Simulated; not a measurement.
# LiAg: response to strain

Aim: deform LiAg (equal xx and yy strain of -2 %) and compute stress, forces and field gradients with LAPW, PAW and all-electron datasets made for the crystal.

Computed with an electronic-structure code (DFT LDA, scalar-relativistic, unless a step's input says otherwise).

## (1) The system as given

Symmetry: Pm-3m, No. 221, cubic system. The conventional cell has a = 3.168 Å, b = 3.168 Å, c = 3.168 Å, α = 90.00°, β = 90.00°, γ = 90.00°. Around Li (site symmetry m-3m) lie 8 Ag at 2.74 Å. Ag (site symmetry m-3m) is surrounded by 8 Li at 2.74 Å.

Structure file:

```cif
data_structure
_symmetry_space_group_name_H-M 'Pm-3m'
_symmetry_Int_Tables_number 221
_cell_length_a 3.1680
_cell_length_b 3.1680
_cell_length_c 3.1680
_cell_angle_alpha 90.000
_cell_angle_beta 90.000
_cell_angle_gamma 90.000
_cell_volume 31.79
loop_
_atom_site_label
_atom_site_type_symbol
_atom_site_symmetry_multiplicity
_atom_site_Wyckoff_symbol
_atom_site_fract_x
_atom_site_fract_y
_atom_site_fract_z
_atom_site_occupancy
Li1 Li 1 a 0.00000 0.00000 0.00000 1
Ag1 Ag 1 b 0.50000 0.50000 0.50000 1
```

The file gives the conventional cell by its symmetry; the runs use the cell typed in the input.

Atoms are numbered in the order of the input: Li1, Ag2.

## (2) The deformed structure

Space group Pm-3m before, P4/mmm after.

## (3) All-electron LAPW

input.yaml reads:

```yaml
crystal:
  lattice:
    - [3.10464, 0.0, 0.0]
    - [0.0, 3.10464, 0.0]
    - [0.0, 0.0, 3.168]
  atoms:
    - { symbol: Li, position: [0.0, 0.0, 0.0] }
    - { symbol: Ag, position: [0.5, 0.5, 0.5] }
kpoints:
  mp_grid: { grid: [13, 13, 13] }
  band_path:
    path:
      - [0.0, 0.0, 0.0]
      - [0.0, 0.5, 0.0]
      - [0.5, 0.5, 0.0]
      - [0.0, 0.0, 0.0]
      - [0.0, 0.0, 0.5]
      - [0.0, 0.5, 0.5]
      - [0.5, 0.5, 0.5]
      - [0.0, 0.0, 0.5]
      - [0.0, 0.5, 0.0]
    npoints: 5
scf:
  occupations: { method: fermi_dirac, width: 0.05 }
hamiltonian:
  xc: lda
  pseudopotentials: { kind: all_electron, lapw: { basis_error: 0.0005 } }
output:
  forces: true
  stress: true
  eigenvalues: true
```

Run with:

```sh
> dft run input.yaml --threads 1 --pin off --max-ram 3072MiB --backend cpu --events-out ev --progress --plain --runs-dir out
```

Log, shortened:

```text
LAPW: plane waves up to 7.578 Å⁻¹, error target 5.0e-4 eV per atom; small_component_spin mean_spin; Li in spheres of 1.155 Å, 3 of its electrons in bands, Dirac shells []; Ag in spheres of 1.552 Å, 19 of its electrons in bands, Dirac shells []
[...]
Pseudopotentials: kind: all_electron
Pseudopotential: Li, LAPW, valence charge 3, Koelling and Harmon's equation, gaussian nucleus
Pseudopotential: Ag, LAPW, valence charge 19, Koelling and Harmon's equation, gaussian nucleus
Functional definition: SPW92
[...]
Crystal: 2 atoms, lattice volume = 30.536 Å³
Basis set: ecut = 218.79664268174227 eV, 251 PW (Γ), exchange–correlation at level 2
Bands: 15, of which v1, the nominal top of the filled ones, is band 11 counted from 1 (10 counted from 0)
Symmetry: 16 space group operations
Space group: P4/mmm (ITA 123), of the structure as read, at distance tolerance 3.1e-5 Å
k-points: 196 of 2197
[...]
SCF iter   1: F=—  HF=-144726.768312 eV  |F-HF|=—  |Δ(HF+E_count)|=         —  Δρ=2.16e-2  dr2=1.91e-1  ethr=8.65e-4  ⟨swp⟩=2.7  Hψ=20059  notcnv=0
[...]
SCF iter   8: F=-144726.100353 eV  HF=-144726.100353 eV  |F-HF|=1.22e-9  |Δ(HF+E_count)|=   5.78e-8  Δρ=6.20e-7  dr2=1.78e-10  ethr=1.43e-10  ⟨swp⟩=2.2  Hψ=8123  notcnv=0
[...]
NSCF: frozen V_eff on 41 k-points
SCF converged after 8 iterations
Free energy (F): -144726.100353 eV
[...]
E sigma→0 (E₀):  -144726.097972 eV
Entropy (-TS):   -0.004764 eV (-2.382 meV/atom)
Fermi energy:    11.183499 eV
[...]
--- Forces (eV/Å), atoms counted from 1 ---
  atom   1  Li     0.00000000     0.00000000     0.00000000
  atom   2  Ag     0.00000000    -0.00000000     0.00000000
[...]
--- Stress (GPa, compression-positive) ---
       -3.607893       0.000000       0.000000
        0.000000      -3.607893       0.000000
        0.000000       0.000000      -3.814813
  P = ⅓ Tr σ = -3.6769 GPa (-36.769 kbar)
--- Band table (eV; the first three rows and the last of 196) ---
  k-point 0: bands = ["-80.7610", "-44.2916", "-44.2837", "-44.2837", "-33.5178", "4.9170", "5.7397", "5.7771", "7.2612", "7.2612", "7.3078", "17.6947", "18.2660", "18.2660", "22.9804"]
[...]
```

Run time: 24 s. Hardware: 1 thread of Arm Neoverse V2, shared host; peak memory 0.5 GiB.

Read from it: pressure -3.68 GPa; no gap.

## (4) PAW on the default files

input.yaml reads:

```yaml
crystal:
  lattice:
    - [3.10464, 0.0, 0.0]
    - [0.0, 3.10464, 0.0]
    - [0.0, 0.0, 3.168]
  atoms:
    - { symbol: Li, position: [0.0, 0.0, 0.0] }
    - { symbol: Ag, position: [0.5, 0.5, 0.5] }
kpoints:
  mp_grid: { grid: [13, 13, 13] }
scf:
  occupations: { method: fermi_dirac, width: 0.05 }
hamiltonian:
  xc: lda
  pseudopotentials: { kind: paw }
output:
  forces: true
  stress: true
  eigenvalues: true
  efg: { contact_densities: true }
```

Run with:

```sh
> dft run input.yaml --threads 1 --pin off --max-ram 3072MiB --backend cpu --events-out ev --progress --plain --runs-dir out
```

Log, shortened:

```text
Ag: output.efg is read without spin–orbit coupling, which moves field gradients at and beside such atoms by some per cent and up to a factor of two; PAW files take it under magnetization.noncollinear and magnetization.spin_orbit
[...]
Pseudopotentials: kind: paw
Pseudopotential: Li, paw, valence charge 3, recommended cutoff 420 eV (normal)
Pseudopotential: Ag, paw, valence charge 19, recommended cutoff 420 eV (normal)
Functional definition: SPW92
[...]
Crystal: 2 atoms, lattice volume = 30.536 Å³
Basis set: ecut = 420 eV, 603 PW (Γ)
Bands: 15, of which v1, the nominal top of the filled ones, is band 11 counted from 1 (10 counted from 0)
Symmetry: 16 space group operations
Space group: P4/mmm (ITA 123), of the structure as read, at distance tolerance 3.1e-5 Å
k-points: 196 of 2197
[...]
--- Forces (eV/Å), atoms counted from 1 ---
  atom   1  Li    -0.00000000     0.00000000     0.00000000
  atom   2  Ag     0.00000000    -0.00000000     0.00000000
[...]
--- Stress (GPa, compression-positive) ---
       -3.613972       0.000000       0.000000
        0.000000      -3.613972       0.000000
        0.000000       0.000000      -3.821896
  P = ⅓ Tr σ = -3.6833 GPa (-36.833 kbar)
--- PAW observables at the nuclei: V_zz in 10²¹ V/m², potentials from the cell's mean, atoms counted from 1 ---
  atom   1  Li V_zz =    -0.006316   η = 0.0000   by run symmetry: allowed
            electrostatic potential = -171.399835 V   contact ρ = 91.577650 e/Å³
  atom   2  Ag V_zz =    +0.820026   η = 0.0000   by run symmetry: allowed
            electrostatic potential = -7475.417899 V   contact ρ = 944585.421129 e/Å³
--- Band table (eV; the first three rows and the last of 196) ---
  k-point 0: bands = ["-81.5207", "-45.0449", "-45.0368", "-45.0368", "-34.2225", "4.1840", "5.0096", "5.0469", "6.5292", "6.5292", "6.5758", "16.9636", "17.5350", "17.5350", "22.2406"]
[...]
```

Wall time 5.1 s (1 thread of Arm Neoverse V2, shared host); peak memory 0.38 GiB.

Result: pressure -3.68 GPa; no gap; Vzz Li1 -0.01 (η = 0.00), Ag2 0.82 (η = 0.00) (10²¹ V/m²).

## (5) Datasets made for this crystal

Changes to input.yaml since step 4:

```diff
@@ -14,3 +14,3 @@
   xc: lda
-  pseudopotentials: { kind: paw }
+  pseudopotentials: { kind: all_electron, datasets: crystal }
 output:
```

Run with:

```sh
> dft run input.yaml --threads 1 --pin off --max-ram 3072MiB --backend cpu --events-out ev --progress --plain --runs-dir out
```

Log, shortened:

```text
[...]
Ag: output.efg is read without spin–orbit coupling, which moves field gradients at and beside such atoms by some per cent and up to a factor of two; PAW files take it under magnetization.noncollinear and magnetization.spin_orbit
[...]
Pseudopotentials: kind: all_electron
Pseudopotential: Li, paw, valence charge 1, recommended cutoff 260 eV (normal), Koelling and Harmon's equation, gaussian nucleus
Pseudopotential: Ag, paw, valence charge 19, recommended cutoff 260 eV (normal), Koelling and Harmon's equation, gaussian nucleus
Functional definition: SPW92
[...]
Crystal: 2 atoms, lattice volume = 30.536 Å³
Basis set: ecut = 260 eV, 273 PW (Γ)
Bands: 10, of which v1, the nominal top of the filled ones, is band 6 counted from 1 (5 counted from 0)
Symmetry: 16 space group operations
Space group: P4/mmm (ITA 123), of the structure as read, at distance tolerance 3.1e-5 Å
[...]
--- Forces (eV/Å), atoms counted from 1 ---
  atom   1  Li     0.00000000     0.00000000     0.00000000
  atom   2  Ag     0.00000000    -0.00000000     0.00000000
[...]
--- Stress (GPa, compression-positive) ---
       -3.609877       0.000000       0.000000
        0.000000      -3.609877       0.000000
        0.000000       0.000000      -3.817186
  P = ⅓ Tr σ = -3.6790 GPa (-36.790 kbar)
  It holds what live shells' own plane waves past their cutoff add
--- PAW observables at the nuclei: V_zz in 10²¹ V/m², potentials from the cell's mean, atoms counted from 1 ---
  atom   1  Li V_zz =    -0.006053   η = 0.0000   by run symmetry: allowed
            electrostatic potential = -171.053576 V   contact ρ = 91.583917 e/Å³
  atom   2  Ag V_zz =    +0.829614   η = 0.0000   by run symmetry: allowed
            electrostatic potential = -7471.334666 V   contact ρ = 944566.371751 e/Å³
--- Band table (eV; the first three rows and the last of 196) ---
  k-point 0: bands = ["4.9170", "5.7398", "5.7773", "7.2614", "7.2614", "7.3079", "17.6947", "18.2660"]
[...]
```

It took 10 s on 1 thread of Arm Neoverse V2, shared host; peak memory 0.51 GiB.

In short: pressure -3.68 GPa; no gap; Vzz Li1 -0.01 (η = 0.00), Ag2 0.83 (η = 0.00) (10²¹ V/m²).

## (6) Stress and forces compared

Stress (GPa, compression positive):

| method | xx | yy | zz | yz | xz | xy |
| --- | --- | --- | --- | --- | --- | --- |
| LAPW | -3.61 | -3.61 | -3.81 | 0.00 | 0.00 | 0.00 |
| PAW | -3.61 | -3.61 | -3.82 | 0.00 | 0.00 | 0.00 |
| crystal datasets | -3.61 | -3.61 | -3.82 | 0.00 | 0.00 | 0.00 |

| method | pressure (GPa) | Vzz Li1 (10²¹ V/m²) | Vzz Ag2 (10²¹ V/m²) | SCF cycles, all passes |
| --- | --- | --- | --- | --- |
| LAPW | -3.68 | – | – | 8 |
| PAW | -3.68 | -0.01 | 0.82 | 6 |
| crystal datasets | -3.68 | -0.01 | 0.83 | 8 |

## (7) Summary of results

```
                                 quantity                                              value
                                 pressure  LAPW -3.68, PAW -3.68, crystal datasets -3.68 GPa
largest shear or deviatoric stress (LAPW)                                           0.14 GPa
```

**Reading.** The largest part of the stress beyond the pressure is 0.14 GPa in size, in the zz component; the atoms are carried along and not relaxed. No run of the undeformed cell stands beside it, so the pressure holds what the given cell had before the change. PAW: stress within 0.01 GPa of LAPW. Crystal datasets: stress within 0.01 GPa of LAPW.
